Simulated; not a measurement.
**C2H7ClOSi: reading failed and doubtful runs**

3 inputs were typed for C2H7ClOSi. Each is run as it stands; the log then has to tell whether the result can be used.

Method: the settings change from run to run; program: unnamed code, Gaussian basis.

## Step 1: The relaxed structure

An earlier PBE0-D4 in a triple-zeta def2 set relaxation fixed the geometry.

SMILES `CCO[SiH2]Cl`, 12 atoms, charge 0, spin multiplicity 1.

Atoms are counted from 1 here; the program's logs count them from 0.

Bond lengths: C1–C2 1.507 Å, C1–H6 1.092 Å, C1–H7 1.092 Å, C1–H8 1.092 Å, C2–O3 1.421 Å, C2–H9 1.098 Å, C2–H10 1.096 Å, O3–Si4 1.625 Å, Si4–Cl5 2.058 Å, Si4–H11 1.483 Å, Si4–H12 1.475 Å. Angles: C2–C1–H6 110.7°, C2–C1–H7 110.2°, C2–C1–H8 110.5°, H6–C1–H7 108.5°, H6–C1–H8 108.4°, H7–C1–H8 108.5°, C1–C2–O3 109.2°, C1–C2–H9 110.5°, C1–C2–H10 110.6°, O3–C2–H9 109.7°, O3–C2–H10 109.2°, H9–C2–H10 107.6°, C2–O3–Si4 124.4°, O3–Si4–Cl5 111.1°, O3–Si4–H11 111.3°, O3–Si4–H12 106.9°, Cl5–Si4–H11 106.0°, Cl5–Si4–H12 108.6° and more.

Coordinates:

```mol
C2H7ClOSi
  3D, bonds by distance, orders not assigned

 12 11  0  0  0  0  0  0  0  0999 V2000
   -1.9074    0.0668   -0.3026 C   0  0
   -0.5804   -0.0172    0.4062 C   0  0
    0.4663    0.1356   -0.5422 O   0  0
    2.0390   -0.1222   -0.2230 Si  0  0
    2.7327    1.1934    1.1994 Cl  0  0
   -1.9970   -0.7246   -1.0490 H   0  0
   -2.7250   -0.0381    0.4144 H   0  0
   -2.0105    1.0292   -0.8071 H   0  0
   -0.4784   -0.9828    0.9185 H   0  0
   -0.4967    0.7697    1.1640 H   0  0
    2.2592   -1.4785    0.3342 H   0  0
    2.7752    0.1135   -1.4788 H   0  0
  1  2  8  0
  2  3  8  0
  3  4  8  0
  4  5  8  0
  1  6  8  0
  1  7  8  0
  1  8  8  0
  2  9  8  0
  2 10  8  0
  4 11  8  0
  4 12  8  0
M  END
```

## Step 2: Input 1

in.yaml

```yaml
crystal:
  periodic: [false, false, false]
  atoms:
    - {symbol: C, position_ang: [-1.806501, 0.041222, -0.242840]}
    - {symbol: C, position_ang: [-0.543508, 0.024117, 0.507338]}
    - {symbol: O, position_ang: [0.433603, 0.076912, -0.491606]}
    - {symbol: Si, position_ang: [1.946926, -0.175091, -0.221996]}
    - {symbol: Cl, position_ang: [2.700411, 1.387644, 1.277438]}
    - {symbol: H, position_ang: [-2.026095, -0.703721, -1.052640]}
    - {symbol: H, position_ang: [-2.732138, -0.063826, 0.391762]}
    - {symbol: H, position_ang: [-2.000196, 1.010586, -0.906482]}
    - {symbol: H, position_ang: [-0.645872, -1.042759, 0.918341]}
    - {symbol: H, position_ang: [-0.637333, 0.654901, 1.300785]}
    - {symbol: H, position_ang: [2.116918, -1.449815, 0.359674]}
    - {symbol: H, position_ang: [2.791059, 0.128887, -1.520369]}
basis:
  gaussian: {orbitals: "6-31++G**", fitting: {mean_field: def2-universal-jkfit}, point_charges: [{charge: 1.00, position_ang: [6.944, 0.292, 0.807]}]}
total_charge: 1
magnetization: {spin_polarized: true, initial_magnetization: 1}
hamiltonian: {xc: {name: HF}}
correlation: {method: mp2, frozen_orbitals: {C: 9}}
```

Started as:

```
$ dft run in.yaml --threads 4 --pin off --events-out ev --progress --plain --max-ram 10444MiB
```

The program printed:

```text
Functional definition: HF
  name "HF"
  cite "Fock, Z. Phys. 61, 126 (1930) doi:10.1007/BF01340294"
  parent pbe
  exchange = exact_x
  correlation = 0
Error: "frozen_orbitals" has no count for O
```

Wall time 0.05 s (4 threads of Arm Neoverse N1, shared host).

What is wrong: Refused before any calculation. Frozen orbitals are typed for one element alone, and the program wants a count for each. It also asks for charge 1 and multiplicity 2, another species or state than the molecule above. Its coordinates are also moved off the relaxed structure (shortest distance 1.02 Å, against 1.09 Å), and have to be restored too. To mend it, leave frozen_orbitals out, or give every element a count that its core really has, and remove the point charge, and set charge and spin to those of the species named.

## Step 3: Input 2

in.yaml

```yaml
crystal:
  periodic: [false, false, false]
  atoms:
    - {symbol: C, position_ang: [-1.907407, 0.066821, -0.302563]}
    - {symbol: C, position_ang: [-0.580407, -0.017247, 0.406229]}
    - {symbol: O, position_ang: [0.466295, 0.135624, -0.542221]}
    - {symbol: Si, position_ang: [2.039006, -0.122207, -0.223027]}
    - {symbol: Cl, position_ang: [2.732650, 1.193434, 1.199433]}
    - {symbol: H, position_ang: [-1.997031, -0.724637, -1.049002]}
    - {symbol: H, position_ang: [-2.724987, -0.038072, 0.414390]}
    - {symbol: H, position_ang: [-2.010508, 1.029240, -0.807076]}
    - {symbol: H, position_ang: [-0.478366, -0.982801, 0.918513]}
    - {symbol: H, position_ang: [-0.496672, 0.769717, 1.163985]}
    - {symbol: H, position_ang: [2.259242, -1.478452, 0.334227]}
    - {symbol: H, position_ang: [2.775186, 0.113480, -1.478790]}
basis:
  gaussian: {orbitals: cc-pVTZ-PP}
hamiltonian: {xc: {name: PBE-QIDH}}
output: {forces: true}
```

The command is unchanged.

The program printed:

```text
Functional definition: PBE-QIDH
  name "PBE-QIDH"
  cite "Brémond, Sancho-García, Pérez-Jiménez & Adamo, J. Chem. Phys. 141, 031101 (2014) doi:10.1063/1.4890314"
  cite "Perdew, Burke & Ernzerhof, Phys. Rev. Lett. 77, 3865 (1996) doi:10.1103/PhysRevLett.77.3865"
  parameter a = 3^(-1/3)
  parameter c = 1/3
  exchange = (1 - a)*pbe_x + a*exact_x
  correlation = (1 - c)*pbe_c + c*(mp2_os + mp2_ss)
Error: <dir> the basis set cc-pVTZ-PP has no functions for C
```

Wall time 0.05 s (4 threads of Arm Neoverse N1, shared host).

Diagnosis: The program refused the input. The basis set is misnamed or doesn't suit the job. To mend it, name an orbital basis set that the library holds for every element here.

## Step 4: Input 3

in.yaml

```yaml
crystal:
  periodic: [false, false, false]
  atoms:
    - {symbol: C, position_ang: [-1.128258, 0.246756, -0.179415]}
    - {symbol: C, position_ang: [-0.565717, 0.094738, 0.364941]}
    - {symbol: O, position_ang: [0.230342, 0.066591, -0.370198]}
    - {symbol: Si, position_ang: [1.370750, 0.008483, -0.172999]}
    - {symbol: Cl, position_ang: [1.911904, 0.818503, 0.845923]}
    - {symbol: H, position_ang: [-1.116321, -0.408642, -0.800389]}
    - {symbol: H, position_ang: [-1.816441, -0.110820, 0.381184]}
    - {symbol: H, position_ang: [-1.402905, 0.787854, -0.362745]}
    - {symbol: H, position_ang: [-0.343336, -0.704127, 0.635136]}
    - {symbol: H, position_ang: [-0.484173, 0.528008, 0.659926]}
    - {symbol: H, position_ang: [1.353412, -1.102861, 0.112257]}
    - {symbol: H, position_ang: [1.674646, 0.219826, -1.101334]}
basis:
  gaussian: {orbitals: "6-31++G**"}
total_charge: 1
magnetization: {spin_polarized: true, initial_magnetization: 1}
hamiltonian: {xc: {name: B2GP-PLYP}}
output: {forces: true}
```

The command is unchanged.

The program printed, cut to the lines that bear on the results:

```text
Functional definition: B2GP-PLYP
  name "B2GP-PLYP"
  cite "Karton, Tarnopolsky, Lamère, Schatz & Martin, J. Phys. Chem. A 112, 12868 (2008) doi:10.1021/jp801805p"
  cite "Becke, Phys. Rev. A 38, 3098 (1988) doi:10.1103/PhysRevA.38.3098"
  cite "Lee, Yang & Parr, Phys. Rev. B 37, 785 (1988) doi:10.1103/PhysRevB.37.785"
[...]
1264 factors; integrals over basis functions are off by at most 6.8e-4 eV
[...]
mean field -24491.94212423 eV, -900.0622718310 hartree, gradient 2.0e-6 eV, S^2 0.758108; 2 other end points of the search recorded, 0 dependent functions left out
13 core orbitals not correlated: weight in the atoms' cores, before any rotation towards them, 0.998 or more for the frozen orbitals, at most 0.001 for the correlated occupied ones
reference -24491.94229809 eV, -900.0622782200 hartree; 16, 15 occupied and 116, 117 virtual orbitals, 1264 factors
[...]
Atom 2 at     0.230342     0.066591    -0.370198 Å, force   -37.701861     7.256419   -35.548634 eV/Å
Atom 3 at     1.370750     0.008483    -0.172999 Å, force    39.222927   -31.742790   -12.112825 eV/Å
Atom 4 at     1.911904     0.818503     0.845923 Å, force    25.303830    36.518210    45.871280 eV/Å
Atom 5 at    -1.116321    -0.408642    -0.800389 Å, force    -5.075232    -7.981321   -10.166910 eV/Å
Atom 6 at    -1.816441    -0.110820     0.381184 Å, force    -9.137486    -2.965211     3.792172 eV/Å
Atom 7 at    -1.402905     0.787854    -0.362745 Å, force   -30.591573    60.956851   -21.707830 eV/Å
Atom 8 at    -0.343336    -0.704127     0.635136 Å, force     0.693518   -13.608908    10.047976 eV/Å
Atom 9 at    -0.484173     0.528008     0.659926 Å, force    21.796594   106.450692    80.722385 eV/Å
Atom 10 at     1.353412    -1.102861     0.112257 Å, force     1.320117   -14.368773     3.623507 eV/Å
Atom 11 at     1.674646     0.219826    -1.101334 Å, force    10.828637     5.203291   -27.171663 eV/Å
Dipole moment:    -1.104882     0.034112     0.089101 e Å
```

It took 29 s on 4 threads of Arm Neoverse N1, shared host; peak memory 0.85 GiB.

**Diagnosis.** It ended without an error, which proves nothing about the input. The geometry is squeezed well below its size. The shortest distance is 0.53 Å (C2–H10), against 1.09 Å in the relaxed molecule. It also asks for charge 1 and multiplicity 2, another species or state than the molecule above. Its coordinates are also moved off the relaxed structure (shortest distance 0.53 Å, against 1.09 Å), and have to be restored too. Its energy is no property of the relaxed molecule. Fix: use the relaxed coordinates, and set charge and spin to those of the species named.

## Step 5: How the tries ended

```tsv
input	level	ended	cause	time
1	MP2/6-31++G**	refused	frozen orbitals are typed for one element alone, and the program wants a count for each	0.05 s
2	PBE-QIDH/cc-pVTZ-PP	refused	the basis set is misnamed or doesn't suit the job	0.05 s
3	B2GP-PLYP/6-31++G**	converged	the geometry is squeezed well below its size	29 s
```

**Reading.** 2 refused, 1 converged. A refusal costs next to no computing time. The dangerous case is the input that converges on a wrong geometry, charge, spin, basis or grid: often only a look at the input shows it.
